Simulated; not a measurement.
**TmGa: one candidate of a structure search**

The task: take a trial cell of TmGa to zero force and stress.

Program: an electronic-structure code. Level of theory: DFT PBE, scalar-relativistic, plane waves, PAW; 4f electrons in the core of a trivalent norm-conserving potential. These are calculated values, not measurements.

## Step 1: The starting structure

Symmetry: Fm-3m, No. 225, cubic system. Conventional cell: a = 5.690 Å, b = 5.690 Å, c = 5.690 Å, α = 90.00°, β = 90.00°, γ = 90.00°. Tm (site symmetry m-3m) is surrounded by 6 Ga at 2.85 Å. Ga (site symmetry m-3m) is surrounded by 6 Tm at 2.85 Å.

Structure file:

```cif
data_structure
_symmetry_space_group_name_H-M 'Fm-3m'
_symmetry_Int_Tables_number 225
_cell_length_a 5.6903
_cell_length_b 5.6903
_cell_length_c 5.6903
_cell_angle_alpha 90.000
_cell_angle_beta 90.000
_cell_angle_gamma 90.000
_cell_volume 184.25
loop_
_atom_site_label
_atom_site_type_symbol
_atom_site_symmetry_multiplicity
_atom_site_Wyckoff_symbol
_atom_site_fract_x
_atom_site_fract_y
_atom_site_fract_z
_atom_site_occupancy
Tm1 Tm 4 a 0.00000 0.00000 0.00000 1
Ga1 Ga 4 b 0.50000 0.00000 0.00000 1
```

The cell is invented: species swapped into a database cell of LaAs (Fm-3m, No. 225), with Tm on the La sites and Ga on the As sites. Lengths come from tabulated atomic sizes and are only a guess.

## Step 2: A first look at the guess

Contents of input.yaml:

```yaml
crystal:
  lattice:
    - [0.0, 2.84515691, 2.84515691]
    - [2.84515691, 0.0, 2.84515691]
    - [2.84515691, 2.84515691, 0.0]
  atoms:
    - { symbol: Tm, position: [0.0, 0.0, 0.0] }
    - { symbol: Ga, position: [0.5, 0.5, 0.5] }
basis:
  ecutwfc: 690
kpoints:
  mp_grid: { grid: [6, 6, 6] }
hamiltonian:
  xc: pbe
  pseudopotentials:
    kind: paw
    paw: { Tm: "pseudopotentials/pbe/nc/lanthanide_3plus/Tm.nc.paw" }
scf:
  occupations: { method: gaussian, width: 0.1 }
  lower_state_search: "off"
output:
  forces: true
  stress: true
  eigenvalues: true
```

Started as:

```
dft run input.yaml --threads 1 --pin off --max-ram 2560MiB --backend cpu --events-out ev --progress --plain --runs-dir out
```

The program printed, shortened:

```text
Warning: RAYON_NUM_THREADS=1 ignored (pool sized by the plan → 1); use --threads N
Tm: read from a norm-conserving record beside PAW files; such a site has no one-centre terms, and under a hybrid no exact exchange with its core (scaled_semilocal), whatever hamiltonian.pseudopotentials.frozen_core_exchange says
[...]
Pseudopotentials: kind: paw
Pseudopotential: Tm, nc, valence charge 11, recommended cutoff 680.284656 eV (normal), <dir>
Pseudopotential: Ga, paw, valence charge 13, recommended cutoff 420 eV (normal), Ga.paw
Functional definition: PBE
[...]
Crystal: 2 atoms, lattice volume = 46.063 Å³
Basis set: ecut = 690 eV, 1917 PW (Γ), exchange–correlation on 72×72×72 points (8 copies of the dense FFT grid, shifted against one another)
Bands: 16, of which v1, the nominal top of the filled ones, is band 12 counted from 1 (11 counted from 0)
Symmetry: 48 space group operations
Space group: Fm-3m (ITA 225), of the structure as read, at distance tolerance 3.6e-5 Å
k-points: 16 of 216
[...]
SCF iter   1: F=—  HF=-5031.553937 eV  |F-HF|=—  |Δ(HF+E_count)|=         —  Δρ=3.95e-2  dr2=6.47e-1  ethr=3.10e-3  ⟨swp⟩=5.9  Hψ=1331  notcnv=0
[...]
SCF iter   8: F=-5031.317065 eV  HF=-5031.317065 eV  |F-HF|=6.78e-10  |Δ(HF+E_count)|=   6.77e-8  Δρ=3.73e-6  dr2=6.98e-9  ethr=4.17e-10  ⟨swp⟩=6.8  Hψ=1424  notcnv=0
[...]
SCF converged after 8 iterations
Free energy (F): -5031.317065 eV
[...]
E sigma→0 (E₀):  -5031.306687 eV
Entropy (-TS):   -0.020757 eV (-10.378 meV/atom)
Fermi energy:    10.185712 eV
[...]
--- Forces (eV/Å), atoms counted from 1 ---
  atom   1  Tm    -0.00000000     0.00000000     0.00000000
  atom   2  Ga     0.00000000    -0.00000000     0.00000000
[...]
--- Stress (GPa, compression-positive) ---
        5.690424       0.000000       0.000000
        0.000000       5.690424      -0.000000
       -0.000000       0.000000       5.690424
  P = ⅓ Tr σ = 5.6904 GPa (56.904 kbar)
--- Band table (eV; the first three rows and the last of 16) ---
  k-point 0: bands = ["-41.9457", "-14.7348", "-14.7348", "-14.7348", "-4.1962", "-4.1962", "-4.1386", "-4.1386", "-4.1386", "1.9279", "12.1016", "12.1016", "12.1016", "13.2308", "13.2308", "14.2207"]
[...]
```

It took 4.2 s on 1 thread of Intel Xeon at 2.50GHz (Skylake/Cascade Lake), shared host; peak memory 0.34 GiB.

From the probe: pressure 5.7 GPa, largest force 0.00 eV/Å, gap on this mesh none (metal). A guess like this is first relaxed loosely on the coarse mesh.

## Step 3: A loose first relaxation

input.yaml, as its differences from that of step 2:

```diff
@@ -24 +24,6 @@
   eigenvalues: true
+relax:
+  adjacent_minimum: "off"
+  f_tol: 0.04
+  max_steps: 70
+  cell: { stress_tol: 0.4 }
```

Started as:

```
dft run input.yaml --threads 1 --pin off --max-ram 2560MiB --backend cpu --events-out ev --progress --plain --runs-dir out
```

The program printed:

```text
Warning: RAYON_NUM_THREADS=1 ignored (pool sized by the plan → 1); use --threads N
Tm: read from a norm-conserving record beside PAW files; such a site has no one-centre terms, and under a hybrid no exact exchange with its core (scaled_semilocal), whatever hamiltonian.pseudopotentials.frozen_core_exchange says
Engine: dft, x86_64-unknown-linux-gnu
Pseudopotentials: kind: paw
Pseudopotential: Tm, nc, valence charge 11, recommended cutoff 680.284656 eV (normal), <dir>
Pseudopotential: Ga, paw, valence charge 13, recommended cutoff 420 eV (normal), Ga.paw
Functional definition: PBE
  parameter kappa = 0.804
  parameter beta = 0.06672455060314922
  exchange = pbe_x(kappa = kappa, mu = beta*pi^2/3)
  correlation = pbe_c(beta = beta)
Crystal: 2 atoms, lattice volume = 46.063 Å³
Basis set: ecut = 690 eV, 1917 PW (Γ), exchange–correlation on 72×72×72 points (8 copies of the dense FFT grid, shifted against one another)
Bands: 16, of which v1, the nominal top of the filled ones, is band 12 counted from 1 (11 counted from 0)
Symmetry: 48 space group operations
Space group: Fm-3m (ITA 225), of the structure as read, at distance tolerance 3.6e-5 Å
k-points: 16 of 216
Non-local potential: Tm, projectors of the file, l = 0: 2, l = 1: 2, l = 2: 2, l = 3: 1
Non-local potential: Ga, projectors of the file, l = 0: 2, l = 1: 2, l = 2: 3, l = 3: 1
PAW form: soft (Blöchl's): semilocal exchange-correlation on the pseudo side does not see the compensation charge
PAW one-centre angular grid: Ga, 590 points (default); XC on 64 Gauss nodes
Initial density: superposition of atomic densities (chi_scale 0.1, normalization cell, long waves kept (reshape's long-wave potential 0.00 eV rms))
Initial wavefunctions: pseudopotential atomic-orbital guess
Functional: x = pbe(κ = 0.804, μ = 0.2195149727645171), c = pbe(β = 0.06672455060314922)
SCF iter   1: F=—  HF=-5031.553937 eV  |F-HF|=—  |Δ(HF+E_count)|=         —  Δρ=3.95e-2  dr2=6.47e-1  ethr=3.10e-3  ⟨swp⟩=5.9  Hψ=1331  notcnv=0
preconditioner: auto → Kerker (q_TF=auto, 2.447 Å⁻¹)  [metal: Δε(μ)=0.062 eV  Ē_g=16.112 eV  σ=0.100 eV  W_gap=0.33  n_scr=14 (ndim 8)  ℏωp=25.7 eV  f_vac=0.000  D(μ)=4.50/eV (n_scr^D=58)]
SCF iter   2: F=—  HF=-5031.359230 eV  |F-HF|=—  |Δ(HF+E_count)|=   1.95e-1  Δρ=1.47e-2  dr2=9.46e-2  ethr=2.70e-3  ⟨swp⟩=2.4  Hψ=574  notcnv=0  defer=3
SCF iter   3: F=—  HF=-5031.323029 eV  |F-HF|=—  |Δ(HF+E_count)|=   3.62e-2  Δρ=9.56e-3  dr2=4.42e-2  ethr=3.94e-4  ⟨swp⟩=2.0  Hψ=408  notcnv=0  defer=3
SCF iter   4: F=—  HF=-5031.315268 eV  |F-HF|=—  |Δ(HF+E_count)|=   7.76e-3  Δρ=2.74e-3  dr2=1.53e-3  ethr=1.84e-4  ⟨swp⟩=2.1  Hψ=439  notcnv=0  defer=3
SCF iter   5: F=—  HF=-5031.317068 eV  |F-HF|=—  |Δ(HF+E_count)|=   1.80e-3  Δρ=4.45e-4  dr2=5.31e-5  ethr=6.38e-6  ⟨swp⟩=2.1  Hψ=413  notcnv=0  defer=3
SCF iter   6: F=—  HF=-5031.317064 eV  |F-HF|=—  |Δ(HF+E_count)|=   3.50e-6  Δρ=1.01e-4  dr2=3.04e-6  ethr=2.21e-7  ⟨swp⟩=2.1  Hψ=414  notcnv=0  defer=3
SCF iter   7: F=—  HF=-5031.317066 eV  |F-HF|=—  |Δ(HF+E_count)|=   1.20e-6  Δρ=1.95e-5  dr2=2.76e-7  ethr=1.27e-8  ⟨swp⟩=2.0  Hψ=376  notcnv=0  defer=3
SCF iter   8: F=-5031.317065 eV  HF=-5031.317065 eV  |F-HF|=6.78e-10  |Δ(HF+E_count)|=   6.77e-8  Δρ=3.73e-6  dr2=6.98e-9  ethr=4.17e-10  ⟨swp⟩=6.8  Hψ=1424  notcnv=0
SCF 1 converged in 8 iterations: F = -5031.317065 eV  dr2 = 6.98e-9
relax step   1: F+E_penalty+E_count = -5031.31706547 eV  Δ(F+E_penalty+E_count) = +0.000e0 eV  max|allowed force component| = 1.492e-29 eV/Å  Δτ_max = 0.0000 Å  P = +5.690 GPa  Ω = 46.063 Å³  (8 SCF iters, dr2 threshold 1.00e-7 eV, accepted)
Crystal: 2 atoms, lattice volume = 53.313 Å³
Basis set: ecut = 690 eV, 2133 PW (Γ), exchange–correlation on 72×72×72 points (8 copies of the dense FFT grid, shifted against one another)
Initial density: handed on by an earlier stage of this run
Initial wavefunctions: those handed on with the density
iter 1 solved again at ethr=1.96e-4 eV; its pass at ethr=3.10e-3 eV (dr2=4.71e-2 eV) is discarded
SCF iter   1: F=—  HF=-5031.347288 eV  |F-HF|=—  |Δ(HF+E_count)|=         —  Δρ=7.24e-3  dr2=4.65e-2  ethr=1.96e-4  ⟨swp⟩=1.6  Hψ=2122  notcnv=0
preconditioner: auto → Kerker (q_TF=auto, 2.388 Å⁻¹)  [metal: Δε(μ)=0.081 eV  Ē_g=13.023 eV  σ=0.100 eV  W_gap=0.42  n_scr=14 (ndim 8)  ℏωp=20.3 eV  f_vac=0.000  D(μ)=4.63/eV (n_scr^D=58)]
SCF iter   2: F=—  HF=-5031.334669 eV  |F-HF|=—  |Δ(HF+E_count)|=   1.26e-2  Δρ=3.47e-3  dr2=1.33e-2  ethr=1.94e-4  ⟨swp⟩=2.8  Hψ=458  notcnv=0
SCF iter   3: F=—  HF=-5031.329406 eV  |F-HF|=—  |Δ(HF+E_count)|=   5.26e-3  Δρ=1.76e-3  dr2=2.37e-3  ethr=5.52e-5  ⟨swp⟩=2.0  Hψ=400  notcnv=0
SCF iter   4: F=—  HF=-5031.328139 eV  |F-HF|=—  |Δ(HF+E_count)|=   1.27e-3  Δρ=4.62e-4  dr2=4.73e-5  ethr=9.86e-6  ⟨swp⟩=3.7  Hψ=556  notcnv=0
SCF iter   5: F=—  HF=-5031.328228 eV  |F-HF|=—  |Δ(HF+E_count)|=   8.83e-5  Δρ=1.83e-4  dr2=2.49e-5  ethr=1.97e-7  ⟨swp⟩=3.2  Hψ=595  notcnv=0
SCF iter   6: F=—  HF=-5031.328220 eV  |F-HF|=—  |Δ(HF+E_count)|=   7.92e-6  Δρ=6.92e-5  dr2=2.73e-6  ethr=1.04e-7  ⟨swp⟩=2.2  Hψ=347  notcnv=0
SCF iter   7: F=-5031.328220 eV  HF=-5031.328220 eV  |F-HF|=2.76e-8  |Δ(HF+E_count)|=   1.30e-7  Δρ=1.50e-5  dr2=1.07e-7  ethr=8.33e-10  ⟨swp⟩=7.2  Hψ=1751  notcnv=0
SCF 2 converged in 7 iterations: F = -5031.328220 eV  dr2 = 1.07e-7
relax step   2: F+E_penalty+E_count = -5031.32821964 eV  Δ(F+E_penalty+E_count) = -1.115e-2 eV  max|allowed force component| = 7.790e-30 eV/Å  Δτ_max = 0.0000 Å  P = -3.748 GPa  Ω = 53.313 Å³  energy of the carried Pulay correction = -9.114e-3 eV  (7 SCF iters, dr2 threshold 2.00e-7 eV, accepted)
Crystal: 2 atoms, lattice volume = 50.177 Å³
Basis set: ecut = 690 eV, 2085 PW (Γ), exchange–correlation on 72×72×72 points (8 copies of the dense FFT grid, shifted against one another)
iter 1 solved again at ethr=2.64e-5 eV; its pass at ethr=3.10e-3 eV (dr2=6.34e-3 eV) is discarded
SCF iter   1: F=—  HF=-5031.376890 eV  |F-HF|=—  |Δ(HF+E_count)|=         —  Δρ=2.79e-3  dr2=6.19e-3  ethr=2.64e-5  ⟨swp⟩=2.0  Hψ=1950  notcnv=0
preconditioner: auto → Kerker (q_TF=auto, 2.413 Å⁻¹)  [metal: Δε(μ)=0.040 eV  Ē_g=12.648 eV  σ=0.100 eV  W_gap=0.22  n_scr=14 (ndim 8)  ℏωp=21.0 eV  f_vac=0.000  D(μ)=4.36/eV (n_scr^D=58)]
SCF iter   2: F=—  HF=-5031.375188 eV  |F-HF|=—  |Δ(HF+E_count)|=   1.70e-3  Δρ=1.34e-3  dr2=1.82e-3  ethr=2.58e-5  ⟨swp⟩=2.0  Hψ=371  notcnv=0
SCF iter   3: F=—  HF=-5031.374494 eV  |F-HF|=—  |Δ(HF+E_count)|=   6.93e-4  Δρ=6.99e-4  dr2=3.15e-4  ethr=7.60e-6  ⟨swp⟩=2.0  Hψ=385  notcnv=0
SCF iter   4: F=—  HF=-5031.374317 eV  |F-HF|=—  |Δ(HF+E_count)|=   1.77e-4  Δρ=1.62e-4  dr2=4.93e-6  ethr=1.31e-6  ⟨swp⟩=2.9  Hψ=526  notcnv=0
SCF iter   5: F=—  HF=-5031.374331 eV  |F-HF|=—  |Δ(HF+E_count)|=   1.38e-5  Δρ=6.74e-5  dr2=3.47e-6  ethr=2.05e-8  ⟨swp⟩=3.0  Hψ=574  notcnv=0
SCF iter   6: F=—  HF=-5031.374329 eV  |F-HF|=—  |Δ(HF+E_count)|=   1.34e-6  Δρ=2.75e-5  dr2=4.61e-7  ethr=1.44e-8  ⟨swp⟩=2.2  Hψ=338  notcnv=0
SCF iter   7: F=-5031.374329 eV  HF=-5031.374329 eV  |F-HF|=8.17e-9  |Δ(HF+E_count)|=   6.94e-8  Δρ=5.72e-6  dr2=1.42e-8  ethr=8.33e-10  ⟨swp⟩=7.7  Hψ=1477  notcnv=0
SCF 3 converged in 7 iterations: F = -5031.374329 eV  dr2 = 1.42e-8
relax step   3: F+E_penalty+E_count = -5031.37432935 eV  Δ(F+E_penalty+E_count) = -4.611e-2 eV  max|allowed force component| = 1.229e-29 eV/Å  Δτ_max = 0.0000 Å  P = -0.422 GPa  Ω = 50.177 Å³  energy of the carried Pulay correction = -5.340e-3 eV  (7 SCF iters, dr2 threshold 2.00e-7 eV, accepted)
Crystal: 2 atoms, lattice volume = 49.806 Å³
iter 1 solved again at ethr=5.83e-7 eV; its pass at ethr=3.10e-3 eV (dr2=1.40e-4 eV) is discarded
SCF iter   1: F=—  HF=-5031.375281 eV  |F-HF|=—  |Δ(HF+E_count)|=         —  Δρ=3.60e-4  dr2=1.01e-4  ethr=5.83e-7  ⟨swp⟩=2.7  Hψ=1719  notcnv=0
preconditioner: auto → Kerker (q_TF=auto, 2.416 Å⁻¹)  [metal: Δε(μ)=0.032 eV  Ē_g=12.849 eV  σ=0.100 eV  W_gap=0.17  n_scr=14 (ndim 8)  ℏωp=21.0 eV  f_vac=0.000  D(μ)=4.33/eV (n_scr^D=58)]
SCF iter   2: F=—  HF=-5031.375254 eV  |F-HF|=—  |Δ(HF+E_count)|=   2.76e-5  Δρ=1.71e-4  dr2=2.90e-5  ethr=4.19e-7  ⟨swp⟩=2.2  Hψ=374  notcnv=0
SCF iter   3: F=—  HF=-5031.375242 eV  |F-HF|=—  |Δ(HF+E_count)|=   1.15e-5  Δρ=9.24e-5  dr2=5.55e-6  ethr=1.21e-7  ⟨swp⟩=2.0  Hψ=379  notcnv=0
SCF iter   4: F=—  HF=-5031.375239 eV  |F-HF|=—  |Δ(HF+E_count)|=   3.09e-6  Δρ=1.93e-5  dr2=7.96e-8  ethr=8.33e-10  ⟨swp⟩=6.8  Hψ=1801  notcnv=0
SCF iter   5: F=-5031.375239 eV  HF=-5031.375239 eV  |F-HF|=2.89e-8  |Δ(HF+E_count)|=   1.95e-7  Δρ=7.44e-6  dr2=3.51e-8  ethr=3.32e-10  ⟨swp⟩=5.7  Hψ=1149  notcnv=0
SCF 4 converged in 5 iterations: F = -5031.375239 eV  dr2 = 3.51e-8
relax step   4: F+E_penalty+E_count = -5031.37523919 eV  Δ(F+E_penalty+E_count) = -9.098e-4 eV  max|allowed force component| = 1.223e-29 eV/Å  Δτ_max = 0.0000 Å  P = +0.038 GPa  Ω = 49.806 Å³  energy of the carried Pulay correction = -4.877e-3 eV  (5 SCF iters, dr2 threshold 2.00e-7 eV, accepted)
Initial wavefunctions: pseudopotential atomic-orbital guess (no wavefunctions were taken with the density)
iter 1 solved again at ethr=2.32e-8 eV; its pass at ethr=3.10e-3 eV (dr2=5.58e-6 eV) is discarded
SCF iter   1: F=—  HF=-5031.382329 eV  |F-HF|=—  |Δ(HF+E_count)|=         —  Δρ=3.56e-4  dr2=3.99e-6  ethr=2.32e-8  ⟨swp⟩=3.8  Hψ=2160  notcnv=0
preconditioner: auto → Kerker (q_TF=auto, 2.416 Å⁻¹)  [metal: Δε(μ)=0.030 eV  Ē_g=12.866 eV  σ=0.100 eV  W_gap=0.16  n_scr=14 (ndim 8)  ℏωp=21.0 eV  f_vac=0.000  D(μ)=4.33/eV (n_scr^D=58)]
SCF iter   2: F=—  HF=-5031.382342 eV  |F-HF|=—  |Δ(HF+E_count)|=   1.37e-5  Δρ=1.85e-4  dr2=1.10e-6  ethr=1.66e-8  ⟨swp⟩=1.0  Hψ=256  notcnv=0
SCF iter   3: F=—  HF=-5031.382347 eV  |F-HF|=—  |Δ(HF+E_count)|=   5.02e-6  Δρ=6.58e-6  dr2=8.56e-9  ethr=4.56e-9  ⟨swp⟩=2.0  Hψ=444  notcnv=0
SCF iter   4: F=—  HF=-5031.382347 eV  |F-HF|=—  |Δ(HF+E_count)|=   1.91e-8  Δρ=2.89e-6  dr2=1.81e-9  ethr=5.33e-12  ⟨swp⟩=6.6  Hψ=1302  notcnv=0
SCF iter   5: F=-5031.382347 eV  HF=-5031.382347 eV  |F-HF|=7.64e-11  |Δ(HF+E_count)|=  7.82e-11  Δρ=4.57e-7  dr2=1.29e-10  ethr=5.33e-12  ⟨swp⟩=4.9  Hψ=946  notcnv=0
SCF 5 converged in 5 iterations: F = -5031.382347 eV  dr2 = 1.29e-10
relax step   5: F+E_penalty+E_count = -5031.38234737 eV  Δ(F+E_penalty+E_count) = -7.108e-3 eV  max|allowed force component| = 7.954e-30 eV/Å  Δτ_max = 0.0000 Å  P = +0.247 GPa  Ω = 49.806 Å³  stress off target by 2.47e-1 GPa  SCF on the basis re-selected at this cell (its energy is not comparable with the rows above)  (5 SCF iters)
basis re-selected at this cell: Δ(F+E_penalty+E_count) = -7.108e-3 eV, ΔP = +0.209 GPa vs the last step (what re-selecting the basis moved, of the pressure what is left beyond the Pulay correction that the steps carried, after the strain that the cell walked since its last selection, with what the two solves' SCF thresholds leave and, on support functions, any second-order correction that the steps lacked; it is no measure of the basis error at this ecutwfc). This SCF's stress stands 2.47e-1 GPa from its target on what of the cell is left free (relax.cell.stress_tol is 4.00e-1 GPa) and its largest allowed force component is 7.95e-30 eV/Å (relax.f_tol is 4.00e-2 eV/Å): within both
SCF converged after 5 iterations
Free energy (F): -5031.382347 eV
Harris-Foulkes:  -5031.382347 eV  (|F-HF|=7.64e-11)
Internal energy: -5031.360719 eV  (E = F + TS)
E sigma→0 (E₀):  -5031.371533 eV
Entropy (-TS):   -0.021628 eV (-10.814 meV/atom)
Fermi energy:    9.282889 eV
--- Per-component energies (eV) ---
  E_band       = -193.574210
  E_kinetic    = 426.647612
  E_local      = -2582.652370  (includes V_loc(G=0)·N_el)
  E_nonlocal   = 402.538920
  E_hartree    = 1115.859612
  E_xc         = -386.775893
  E_vxc        = -269.351114  (∫ρ·V_xc dr)
  E_paw        = -1983.694434  (= ΣΔE_a)
  E_vpaw       = -402.476941  (= ΣTr[D̂ρ^β])
  E_aug_tail   = -0.000002  (compensation charges beyond the density's cutoff)
  E_ewald      = -2023.284163
  E_smearing   = -0.021628  (= −TS)
  E_closure    = 0.000000  (closes the sum)
  Σ components = -5031.382347   (vs F -5031.382347, Δ=0.00e0)
--- Forces (eV/Å), atoms counted from 1 ---
  atom   1  Tm    -0.00000000     0.00000000    -0.00000000
  atom   2  Ga     0.00000000    -0.00000000     0.00000000
  max |Σ_I F_I| component: 1.56e-29 eV/Å
--- Stress (GPa, compression-positive) ---
        0.247284      -0.000000      -0.000000
       -0.000000       0.247284      -0.000000
       -0.000000      -0.000000       0.247284
  P = ⅓ Tr σ = 0.2473 GPa (2.473 kbar)
--- Band table (eV; the first three rows and the last of 16) ---
  k-point 0: bands = ["-43.1815", "-15.9403", "-15.9403", "-15.9403", "-5.0726", "-5.0726", "-5.0238", "-5.0238", "-5.0238", "1.2889", "11.1160", "11.1160", "11.1160", "12.1086", "12.1086", "13.0013"]
  k-point 1: bands = ["-43.1806", "-15.9697", "-15.9449", "-15.9449", "-5.0635", "-5.0635", "-5.0214", "-5.0194", "-5.0194", "1.7100", "9.6979", "10.4877", "10.4877", "11.7044", "11.7044", "12.6259"]
  k-point 2: bands = ["-43.1789", "-16.0282", "-15.9542", "-15.9542", "-5.0453", "-5.0453", "-5.0166", "-5.0105", "-5.0105", "2.8654", "7.3366", "9.4018", "9.4018", "12.6347", "12.6347", "12.7802"]
  k-point 15: bands = ["-43.1770", "-16.0275", "-15.9969", "-15.9855", "-5.0676", "-5.0470", "-5.0250", "-5.0047", "-4.9961", "3.7352", "7.9197", "8.4944", "8.8446", "12.1668", "13.1236", "13.7290"]
--- Relaxed structure (4 steps of the walk, 4 accepted, 1 SCFs on fresh bases) ---
  F+E_penalty+E_count = -5031.38234737 eV   max|allowed force component| = 7.954e-30 eV/Å   (the final SCF, on the basis selected at the relaxed cell)
  cell:  # Å, volume = 49.8055 Å³
    - [2.3406865276114116e-34, 2.9202222919045027, 2.9202222919045027]
    - [2.9202222919045027, 2.5636090540505938e-34, 2.9202222919045027]
    - [2.9202222919045027, 2.9202222919045027, 1.7196880611022617e-34]
  atoms:
    - { symbol: Tm, position: [-1.2692159905202226e-35, 2.0448479847309764e-35, 2.1858719836770333e-35] }
    - { symbol: Ga, position: [0.5, 0.5, 0.5] }
```

Wall time 18 s (1 thread of Intel Xeon at 2.50GHz (Skylake/Cascade Lake), shared host); peak memory 0.36 GiB.

Step by step:

| step | E - E(step 1) (eV/cell) | largest force component (eV/Å) | pressure (GPa) | volume (Å³) |
| --- | --- | --- | --- | --- |
| 1 | 0.0000 | 0.0000 | 5.69 | 46.06 |
| 2 | -0.0112 | 0.0000 | -3.75 | 53.31 |
| 3 | -0.0573 | 0.0000 | -0.42 | 50.18 |
| 4 | -0.0582 | 0.0000 | 0.04 | 49.81 |
| 5 | -0.0653 | 0.0000 | 0.25 | 49.81 |

Step 1 is the start. Step 5 repeats the geometry before it on a plane-wave basis chosen anew for that cell, so its energy need not be comparable with the rows above.

Lengths and angles in the start's conventional setting:

|  | before | after | change |
| --- | --- | --- | --- |
| a (Å) | 5.690 | 5.840 | +2.6 % |
| b (Å) | 5.690 | 5.840 | +2.6 % |
| c (Å) | 5.690 | 5.840 | +2.6 % |
| volume (Å³/atom) | 23.03 | 24.90 | +8.1 % |
| shortest distance (Å) | 2.845 | 2.920 | +2.6 % |
| space group (0.01 Å) | Fm-3m | Fm-3m | same |

The run keeps the 48 symmetry operations of the start, so it could not have lowered the symmetry.

[end of part 1 of 2]
